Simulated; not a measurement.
**Ta (P4/mbm): band structure**

Does Ta (P4/mbm) have a gap, and where are its band edges? A script is to give a band structure; the system is Ta (P4/mbm).

Computed with an electronic-structure code through its Python package. Level of theory: DFT PBEsol, plane waves, PAW.

## Step 1: Starting point

The structure is tetragonal, space group P4/mbm (No. 127). Conventional cell: a = 22.709 Å, b = 22.709 Å, c = 2.377 Å, α = 90.00°, β = 90.00°, γ = 90.00°. Ta (site symmetry m2m) is surrounded by 2 Ta at 2.38 Å.

The script holds or builds the structure itself.

## Step 2: Script

File bands_ta.py:

```python
"""Band structure of Ta."""

import dft as az
import numpy as np

lattice = az.Lattice.of(
    (22.70911, 0.0, 0.0),
    (0.0, 22.70911, 0.0),
    (0.0, 0.0, 2.37728),
)
sites = [
    ("Ta", (0.31863, 0.81863, 0.0)),
    ("Ta", (0.68137, 0.18137, 0.0)),
    ("Ta", (0.18137, 0.31863, 0.0)),
    ("Ta", (0.81863, 0.68137, 0.0)),
]
ta = az.Crystal(lattice=lattice)
for symbol, position in sites:
    ta = ta.atom(symbol, position)

# high-symmetry points in fractions of the reciprocal vectors
path = [
    ("G", (0.0, 0.0, 0.0)),
    ("X", (0.0, 0.5, 0.0)),
    ("M", (0.5, 0.5, 0.0)),
    ("G", (0.0, 0.0, 0.0)),
    ("Z", (0.0, 0.0, 0.5)),
    ("R", (0.0, 0.5, 0.5)),
    ("A", (0.5, 0.5, 0.5)),
    ("Z", (0.0, 0.0, 0.5)),
]
base = (
    ta.calculation()
    .occupations("Fermi-Dirac", width=50 * az.meV)
    .functional("pbesol")
    .basis(550)
    .kpoints(length=20)
    .band_structure([point for _, point in path], intervals=10)
    .scf(extra_bands=6)
)
out = base.run(threads=1, backend="cpu")
r = out.report

print("%-22s %14.5f eV" % ("F = E - TS", r["free_energy_ev"]))
print("%-22s %14.5f eV" % ("E", r["internal_energy_ev"]))
print("%-22s %14.5f eV" % ("Harris-Foulkes", r["harris_foulkes_ev"]))
print("%-22s %14.5f eV" % ("Fermi level", r["fermi_energy_ev"]))

bands = out.band_structure()
fermi = bands.fermi_energy_ev
print(f"zero of the bands: {fermi:.3f} eV, the Fermi level found on the SCF mesh")
for spin, channel in enumerate(bands.channels):
    print("channel", spin, "- computed levels within 8 eV of the Fermi level")
    for i, (label, _) in enumerate(path):
        levels = channel.eigenvalues_ev[i * 10] - fermi
        print(f"  {label:3s}", " ".join(f"{e:7.3f}" for e in levels if abs(e) < 8))
```

## Step 3: The input behind the calls

The engine receives this input:

```yaml
crystal:
  lattice:
    - [22.70911, 0.0, 0.0]
    - [0.0, 22.70911, 0.0]
    - [0.0, 0.0, 2.37728]
  atoms:
    - { symbol: Ta, position: [0.31863, 0.81863, 0.0] }
    - { symbol: Ta, position: [0.68137, 0.18137, 0.0] }
    - { symbol: Ta, position: [0.18137, 0.31863, 0.0] }
    - { symbol: Ta, position: [0.81863, 0.68137, 0.0] }
basis:
  ecutwfc: 550.0
kpoints:
  mp_grid:
    grid: [1, 1, 8]
  band_path:
    path:
      - [0.0, 0.0, 0.0]
      - [0.0, 0.5, 0.0]
      - [0.5, 0.5, 0.0]
      - [0.0, 0.0, 0.0]
      - [0.0, 0.0, 0.5]
      - [0.0, 0.5, 0.5]
      - [0.5, 0.5, 0.5]
      - [0.0, 0.0, 0.5]
    npoints: 10
hamiltonian:
  xc: pbesol
scf:
  n_extra_bands: 6
  occupations:
    method: fermi_dirac
    width: 0.05
```

## Step 4: The run

Launch:

```sh
$ python bands_ta.py
```

Output:

```text
F = E - TS               -39203.67396 eV
E                        -39203.44001 eV
Harris-Foulkes           -39203.67396 eV
Fermi level                  -2.87446 eV
zero of the bands: -2.874 eV, the Fermi level found on the SCF mesh
channel 0 - computed levels within 8 eV of the Fermi level
  G    -4.209  -4.209  -4.209  -4.209  -1.696  -1.696  -1.696  -1.696  -0.231  -0.231  -0.231  -0.231  -0.231  -0.231  -0.231  -0.231
  X    -4.209  -4.209  -4.209  -4.209  -1.696  -1.696  -1.696  -1.696  -0.231  -0.231  -0.231  -0.231  -0.231  -0.231  -0.231  -0.231
  M    -4.209  -4.209  -4.209  -4.209  -1.696  -1.696  -1.696  -1.696  -0.231  -0.231  -0.231  -0.231  -0.231  -0.231  -0.231  -0.231
  G    -4.209  -4.209  -4.209  -4.209  -1.696  -1.696  -1.696  -1.696  -0.231  -0.231  -0.231  -0.231  -0.231  -0.231  -0.231  -0.231
  Z    -2.315  -2.315  -2.315  -2.315  -2.315  -2.315  -2.315  -2.315   2.251   2.251   2.251   2.251   2.251   2.251   2.251   2.251
  R    -2.315  -2.315  -2.315  -2.315  -2.315  -2.315  -2.315  -2.315   2.251   2.251   2.251   2.251   2.251   2.251   2.251   2.251
  A    -2.315  -2.315  -2.315  -2.315  -2.315  -2.315  -2.315  -2.315   2.251   2.251   2.251   2.251   2.251   2.251   2.251   2.251
  Z    -2.315  -2.315  -2.315  -2.315  -2.315  -2.315  -2.315  -2.315   2.251   2.251   2.251   2.251   2.251   2.251   2.251   2.251
```

It took 76 s on 1 thread of Arm Neoverse V2, shared host; peak memory 2.3 GiB.

Lines on the test bed's own set-up are left out of the output.

## Step 5: Size and end state of the run

The report of the run holds:

```tsv
item	value
SCF cycles in all	9
k-points solved	5
plane waves	36125
bands	32
valence electrons	52
free energy (eV)	-39203.67396
Fermi level (eV)	-2.874
lowest empty less highest filled level on the mesh, by band count (eV)	-2.482
```

## Step 6: The bands that the run computed

The run's results hold a band table, bands.tsv.

From bands.tsv, the levels nearest the Fermi level at the path's corners, in eV from the Fermi level:

| point | band 21 | band 22 | band 23 | band 24 | band 25 | band 26 | band 27 | band 28 |
| --- | --- | --- | --- | --- | --- | --- | --- | --- |
| Γ | -1.70 | -1.70 | -1.70 | -1.70 | -0.23 | -0.23 | -0.23 | -0.23 |
| X | -1.70 | -1.70 | -1.70 | -1.70 | -0.23 | -0.23 | -0.23 | -0.23 |
| M | -1.70 | -1.70 | -1.70 | -1.70 | -0.23 | -0.23 | -0.23 | -0.23 |
| Γ | -1.70 | -1.70 | -1.70 | -1.70 | -0.23 | -0.23 | -0.23 | -0.23 |
| Z | -2.31 | -2.31 | -2.31 | -2.31 | 2.25 | 2.25 | 2.25 | 2.25 |
| R | -2.31 | -2.31 | -2.31 | -2.31 | 2.25 | 2.25 | 2.25 | 2.25 |
| A | -2.31 | -2.31 | -2.31 | -2.31 | 2.25 | 2.25 | 2.25 | 2.25 |
| Z | -2.31 | -2.31 | -2.31 | -2.31 | 2.25 | 2.25 | 2.25 | 2.25 |

## Step 7: Summary of results

| quantity | value |
| --- | --- |
| free energy | -39203.6740 eV (-9800.9185 eV/atom) |
| bands on the path | cross the Fermi level |

What this shows: Bands cross the Fermi level along the path, so it is a metal at this level. What to keep in mind:
- The cell holds layers, chains or clusters in vacuum, no bulk phase.
- The mesh is modest for a metal, so energies can be off by several to tens of meV an atom and pressures by half a GPa or more; differences at equal mesh fare better.
- The zero of the levels is a convention of the potentials, so an absolute Fermi energy is no work function.
- This isn't the structure that Ta takes at ambient conditions.
- Gaps and levels are Kohn-Sham values on a finite set of k-points, without spin-orbit coupling. 
